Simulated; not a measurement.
**ScAg: response to strain**

ScAg is deformed so: zz strain of -2 %. What stress and forces result, by LAPW, PAW and all-electron datasets made for the crystal?

Program: an electronic-structure code. Level of theory: DFT PBEsol, scalar-relativistic. These are calculated values, not measurements.

## 1. The system as given

It takes space group Pm-3m (No. 221, cubic). The conventional cell has a = 3.412 Å, b = 3.412 Å, c = 3.412 Å, α = 90.00°, β = 90.00°, γ = 90.00°. Sc (site symmetry m-3m) has 8 Ag at 2.95 Å as nearest neighbours. Ag (site symmetry m-3m) is surrounded by 8 Sc at 2.95 Å.

As a file:

```
CELL_PARAMETERS angstrom
3.41200 0.00000 0.00000
0.00000 3.41200 0.00000
0.00000 0.00000 3.41200
ATOMIC_POSITIONS crystal
Sc 0.50000 0.50000 0.50000
Ag 0.00000 0.00000 0.00000
```

Atoms are numbered in the order of the input: Sc1, Ag2.

## 2. After the deformation

Space group Pm-3m before, P4/mmm after.

## 3. All-electron LAPW

File input.yaml:

```yaml
crystal:
  lattice:
    - [3.412, 0.0, 0.0]
    - [0.0, 3.412, 0.0]
    - [0.0, 0.0, 3.34376]
  atoms:
    - { symbol: Sc, position: [0.5, 0.5, 0.5] }
    - { symbol: Ag, position: [0.0, 0.0, 0.0] }
kpoints:
  mp_grid: { grid: [10, 10, 10] }
  band_path:
    path:
      - [0.0, 0.0, 0.0]
      - [0.0, 0.5, 0.0]
      - [0.5, 0.5, 0.0]
      - [0.0, 0.0, 0.0]
      - [0.0, 0.0, 0.5]
      - [0.0, 0.5, 0.5]
      - [0.5, 0.5, 0.5]
      - [0.0, 0.0, 0.5]
      - [0.0, 0.5, 0.0]
    npoints: 5
scf:
  occupations: { method: fermi_dirac, width: 0.05 }
hamiltonian:
  xc: pbesol
  pseudopotentials: { kind: all_electron, lapw: { basis_error: 0.0005 } }
output:
  forces: true
  stress: true
  eigenvalues: true
```

Command:

```
dft run input.yaml --threads 1 --pin off --max-ram 3072MiB --backend cpu --events-out ev --progress --plain --runs-dir out
```

Log, cut to the lines that bear on the results:

```text
LAPW: plane waves up to 7.847 Å⁻¹, error target 5.0e-4 eV per atom; small_component_spin mean_spin; Sc in spheres of 1.429 Å, 11 of its electrons in bands, Dirac shells []; Ag in spheres of 1.506 Å, 19 of its electrons in bands, Dirac shells []
[...]
Pseudopotentials: kind: all_electron
Pseudopotential: Sc, LAPW, valence charge 11, Koelling and Harmon's equation, gaussian nucleus
Pseudopotential: Ag, LAPW, valence charge 19, Koelling and Harmon's equation, gaussian nucleus
Functional definition: PBEsol
[...]
Crystal: 2 atoms, lattice volume = 38.927 Å³
Basis set: ecut = 234.5807577896973 eV, 325 PW (Γ), exchange–correlation at level 2
Bands: 19, of which v1, the nominal top of the filled ones, is band 15 counted from 1 (14 counted from 0)
Symmetry: 16 space group operations
Space group: P4/mmm (ITA 123), of the structure as read, at distance tolerance 3.4e-5 Å
k-points: 126 of 1000
[...]
SCF iter   1: F=—  HF=-165360.749755 eV  |F-HF|=—  |Δ(HF+E_count)|=         —  Δρ=2.84e-2  dr2=3.34e-1  ethr=1.11e-3  ⟨swp⟩=2.1  Hψ=17549  notcnv=0
[...]
the basis was enlarged: its passes take 305.1 KiB over the memory plan, 1 of 1 planned eigensolver slots
[...]
SCF iter   9: F=-165359.747580 eV  HF=-165359.747580 eV  |F-HF|=6.55e-9  |Δ(HF+E_count)|=   5.22e-7  Δρ=1.58e-5  dr2=9.47e-8  ethr=1.03e-8  ⟨swp⟩=2.0  Hψ=7153  notcnv=0
[...]
NSCF: frozen V_eff on 41 k-points
SCF converged after 9 iterations
Free energy (F): -165359.747580 eV
[...]
E sigma→0 (E₀):  -165359.740301 eV
Entropy (-TS):   -0.014558 eV (-7.279 meV/atom)
Fermi energy:    14.716010 eV
[...]
--- Forces (eV/Å), atoms counted from 1 ---
  atom   1  Sc     0.00000000     0.00000000     0.00000000
  atom   2  Ag    -0.00000000     0.00000000     0.00000000
[...]
--- Stress (GPa, compression-positive) ---
       -0.579258       0.000000       0.000000
        0.000000      -0.579258       0.000000
        0.000000       0.000000      -0.199945
  P = ⅓ Tr σ = -0.4528 GPa (-4.528 kbar)
--- Band table (eV; the first three rows and the last of 126) ---
  k-point 0: bands = ["-77.8504", "-41.3159", "-41.3159", "-41.3117", "-35.1021", "-13.7382", "-13.7382", "-13.7265", "7.7477", "8.9161", "8.9227", "9.9520", "10.0018", "10.0018", "15.2232", "15.3017", "17.4444", "17.4777", "17.4777"]
[...]
```

Wall time 28 s (1 thread of Arm Neoverse V1, shared host); peak memory 0.5 GiB.

Result: pressure -0.45 GPa; no gap.

## 4. PAW on the default files

File input.yaml:

```yaml
crystal:
  lattice:
    - [3.412, 0.0, 0.0]
    - [0.0, 3.412, 0.0]
    - [0.0, 0.0, 3.34376]
  atoms:
    - { symbol: Sc, position: [0.5, 0.5, 0.5] }
    - { symbol: Ag, position: [0.0, 0.0, 0.0] }
kpoints:
  mp_grid: { grid: [10, 10, 10] }
scf:
  occupations: { method: fermi_dirac, width: 0.05 }
hamiltonian:
  xc: pbesol
  pseudopotentials: { kind: paw }
output:
  forces: true
  stress: true
  eigenvalues: true
  efg: { contact_densities: true }
  write_density: true
  write_potential: true
  elf: true
  volumetric_format: npy
```

Command:

```
dft run input.yaml --threads 1 --pin off --max-ram 3072MiB --backend cpu --events-out ev --progress --plain --runs-dir out
```

Log, cut to the lines that bear on the results:

```text
Ag: output.efg is read without spin–orbit coupling, which moves field gradients at and beside such atoms by some per cent and up to a factor of two; PAW files take it under magnetization.noncollinear and magnetization.spin_orbit
[...]
Pseudopotentials: kind: paw
Pseudopotential: Sc, paw, valence charge 11, recommended cutoff 420 eV (normal)
Pseudopotential: Ag, paw, valence charge 19, recommended cutoff 420 eV (normal)
Functional definition: PBEsol
[...]
Crystal: 2 atoms, lattice volume = 38.927 Å³
Basis set: ecut = 420 eV, 743 PW (Γ), exchange–correlation on 48×48×48 points (8 copies of the dense FFT grid, shifted against one another)
Bands: 19, of which v1, the nominal top of the filled ones, is band 15 counted from 1 (14 counted from 0)
Symmetry: 16 space group operations
Space group: P4/mmm (ITA 123), of the structure as read, at distance tolerance 3.4e-5 Å
k-points: 126 of 1000
[...]
  atom   1  Sc     0.00000000     0.00000000     0.00000000
  atom   2  Ag     0.00000000     0.00000000     0.00000000
[...]
--- Stress (GPa, compression-positive) ---
       -0.573009       0.000000       0.000000
        0.000000      -0.573009       0.000000
        0.000000       0.000000      -0.191463
  P = ⅓ Tr σ = -0.4458 GPa (-4.458 kbar)
--- PAW observables at the nuclei: V_zz in 10²¹ V/m², potentials from the cell's mean, atoms counted from 1 ---
  atom   1  Sc V_zz =    +0.179666   η = 0.0000   by run symmetry: allowed
            electrostatic potential = -2372.816313 V   contact ρ = 48430.206138 e/Å³
  atom   2  Ag V_zz =    +0.122998   η = 0.0000   by run symmetry: allowed
            electrostatic potential = -7478.256968 V   contact ρ = 947051.428410 e/Å³
--- Band table (eV; the first three rows and the last of 126) ---
  k-point 0: bands = ["-78.6785", "-42.1460", "-42.1460", "-42.1416", "-35.9236", "-14.5616", "-14.5616", "-14.5499", "6.9228", "8.0927", "8.0991", "9.1279", "9.1778", "9.1778", "14.3992", "14.4777", "16.6213", "16.6546", "16.6546"]
[...]
```

Wall time 7.4 s (1 thread of Arm Neoverse V1, shared host); peak memory 0.42 GiB.

Read from it: pressure -0.45 GPa; no gap; Vzz Sc1 0.18 (η = 0.00), Ag2 0.12 (η = 0.00) (10²¹ V/m²).

Density in a lattice plane of the grid's cell (edges 3.41 and 3.34 Å, at 0.000 of the third edge), which holds Ag.

Values in e/Å³, 12 rows by 12 columns:
```
15.79 11.62  4.84  1.27  0.33  0.18  0.15  0.18  0.33  1.27  4.84 11.62
 7.04  5.11  2.07  0.66  0.26  0.17  0.14  0.17  0.26  0.66  2.07  5.11
 1.78  1.32  0.65  0.33  0.19  0.14  0.13  0.14  0.19  0.33  0.65  1.32
 0.45  0.39  0.28  0.20  0.15  0.12  0.11  0.12  0.15  0.20  0.28  0.39
 0.20  0.19  0.17  0.14  0.12  0.10  0.10  0.10  0.12  0.14  0.17  0.19
 0.16  0.16  0.15  0.13  0.11  0.10  0.09  0.10  0.11  0.13  0.15  0.16
 0.20  0.19  0.17  0.14  0.12  0.10  0.10  0.10  0.12  0.14  0.17  0.19
 0.45  0.39  0.28  0.20  0.15  0.12  0.11  0.12  0.15  0.20  0.28  0.39
 1.78  1.32  0.65  0.33  0.19  0.14  0.13  0.14  0.19  0.33  0.65  1.32
 7.04  5.11  2.07  0.66  0.26  0.17  0.14  0.17  0.26  0.66  2.07  5.11
15.79 11.62  4.84  1.27  0.33  0.18  0.15  0.18  0.33  1.27  4.84 11.62
21.16 15.60  6.60  1.69  0.37  0.19  0.15  0.19  0.37  1.69  6.60 15.60
```
Columns run along the first of these edges and rows up along the second, over one cell in 12 and 12 even steps from the bottom left corner. Atoms in the plane (fractional): Ag at (0.00, 0.00).

ELF in the same plane.

Values, 12 rows by 12 columns:
```
0.77 0.68 0.53 0.34 0.22 0.28 0.32 0.28 0.22 0.34 0.53 0.68
0.59 0.53 0.41 0.27 0.25 0.32 0.36 0.32 0.25 0.27 0.41 0.53
0.39 0.35 0.28 0.25 0.31 0.35 0.36 0.35 0.31 0.25 0.28 0.35
0.23 0.23 0.25 0.30 0.34 0.32 0.29 0.32 0.34 0.30 0.25 0.23
0.25 0.27 0.31 0.34 0.32 0.24 0.19 0.24 0.32 0.34 0.31 0.27
0.29 0.30 0.34 0.36 0.30 0.20 0.16 0.20 0.30 0.36 0.34 0.30
0.25 0.27 0.31 0.34 0.32 0.24 0.19 0.24 0.32 0.34 0.31 0.27
0.23 0.23 0.25 0.30 0.34 0.32 0.29 0.32 0.34 0.30 0.25 0.23
0.39 0.35 0.28 0.25 0.31 0.35 0.36 0.35 0.31 0.25 0.28 0.35
0.59 0.53 0.41 0.27 0.25 0.32 0.36 0.32 0.25 0.27 0.41 0.53
0.77 0.68 0.53 0.34 0.22 0.28 0.32 0.28 0.22 0.34 0.53 0.68
0.87 0.76 0.58 0.38 0.22 0.26 0.31 0.26 0.22 0.38 0.58 0.76
```
Columns run along the first of these edges and rows up along the second, over one cell in 12 and 12 even steps from the bottom left corner. Atoms in the plane (fractional): Ag at (0.00, 0.00).

Both are smooth fields of the valence electrons: close to the nuclei they are not physical.

## 5. Datasets made for this crystal

Changes to input.yaml since step 4:

```diff
@@ -14,3 +14,3 @@
   xc: pbesol
-  pseudopotentials: { kind: paw }
+  pseudopotentials: { kind: all_electron, datasets: crystal }
 output:
@@ -20,5 +20 @@
   efg: { contact_densities: true }
-  write_density: true
-  write_potential: true
-  elf: true
-  volumetric_format: npy
```

Command:

```
dft run input.yaml --threads 1 --pin off --max-ram 3072MiB --backend cpu --events-out ev --progress --plain --runs-dir out
```

Log, cut to the lines that bear on the results:

```text
[...]
band count auto-derived: 21 (N_el = 30.0; filled up to band 15; 19 by the electrons, moments and atoms)
Ag: output.efg is read without spin–orbit coupling, which moves field gradients at and beside such atoms by some per cent and up to a factor of two; PAW files take it under magnetization.noncollinear and magnetization.spin_orbit
[...]
Pseudopotentials: kind: all_electron
Pseudopotential: Sc, paw, valence charge 11, recommended cutoff 260 eV (normal), Koelling and Harmon's equation, gaussian nucleus
Pseudopotential: Ag, paw, valence charge 19, recommended cutoff 260 eV (normal), Koelling and Harmon's equation, gaussian nucleus
Functional definition: PBEsol
[...]
Crystal: 2 atoms, lattice volume = 38.927 Å³
Basis set: ecut = 260 eV, 373 PW (Γ), exchange–correlation on 36×36×36 points (8 copies of the dense FFT grid, shifted against one another)
[...]
  atom   1  Sc     0.00000000     0.00000000     0.00000000
  atom   2  Ag    -0.00000000     0.00000000     0.00000000
[...]
--- Stress (GPa, compression-positive) ---
       -0.575687       0.000000       0.000000
        0.000000      -0.575687       0.000000
        0.000000       0.000000      -0.196380
  P = ⅓ Tr σ = -0.4493 GPa (-4.493 kbar)
--- PAW observables at the nuclei: V_zz in 10²¹ V/m², potentials from the cell's mean, atoms counted from 1 ---
  atom   1  Sc V_zz =    +0.180599   η = 0.0000   by run symmetry: allowed
            electrostatic potential = -2371.391079 V   contact ρ = 48475.568746 e/Å³
  atom   2  Ag V_zz =    +0.128908   η = 0.0000   by run symmetry: allowed
            electrostatic potential = -7476.400985 V   contact ρ = 947044.915749 e/Å³
--- Band table (eV; the first three rows and the last of 126) ---
  k-point 0: bands = ["-77.8505", "-41.3159", "-41.3159", "-41.3118", "-35.1018", "-13.7380", "-13.7380", "-13.7262", "7.7477", "8.9159", "8.9225", "9.9520", "10.0018", "10.0018", "15.2233", "15.3018", "17.4445", "17.4778", "17.4778"]
[...]
```

It took 18 s on 1 thread of Arm Neoverse V1, shared host; peak memory 0.57 GiB.

Read from it: pressure -0.45 GPa; no gap; Vzz Sc1 0.18 (η = 0.00), Ag2 0.13 (η = 0.00) (10²¹ V/m²).

## 6. Side by side

Stress (GPa, compression positive):

```
          method     xx     yy     zz    yz    xz    xy
            LAPW  -0.58  -0.58  -0.20  0.00  0.00  0.00
             PAW  -0.57  -0.57  -0.19  0.00  0.00  0.00
crystal datasets  -0.58  -0.58  -0.20  0.00  0.00  0.00
```

| method | pressure (GPa) | Vzz Sc1 (10²¹ V/m²) | Vzz Ag2 (10²¹ V/m²) | SCF cycles, all passes |
| --- | --- | --- | --- | --- |
| LAPW | -0.45 | – | – | 9 |
| PAW | -0.45 | 0.18 | 0.12 | 6 |
| crystal datasets | -0.45 | 0.18 | 0.13 | 11 |

## 7. Results

```
                                 quantity                                              value
                                 pressure  LAPW -0.45, PAW -0.45, crystal datasets -0.45 GPa
largest shear or deviatoric stress (LAPW)                                           0.25 GPa
```

The largest part of the stress beyond the pressure is 0.25 GPa in size, in the zz component; the atoms are carried along and not relaxed. No run of the undeformed cell stands beside it, so the pressure holds what the given cell had before the change. PAW: stress within 0.01 GPa of LAPW. Crystal datasets: stress within 0.01 GPa of LAPW.
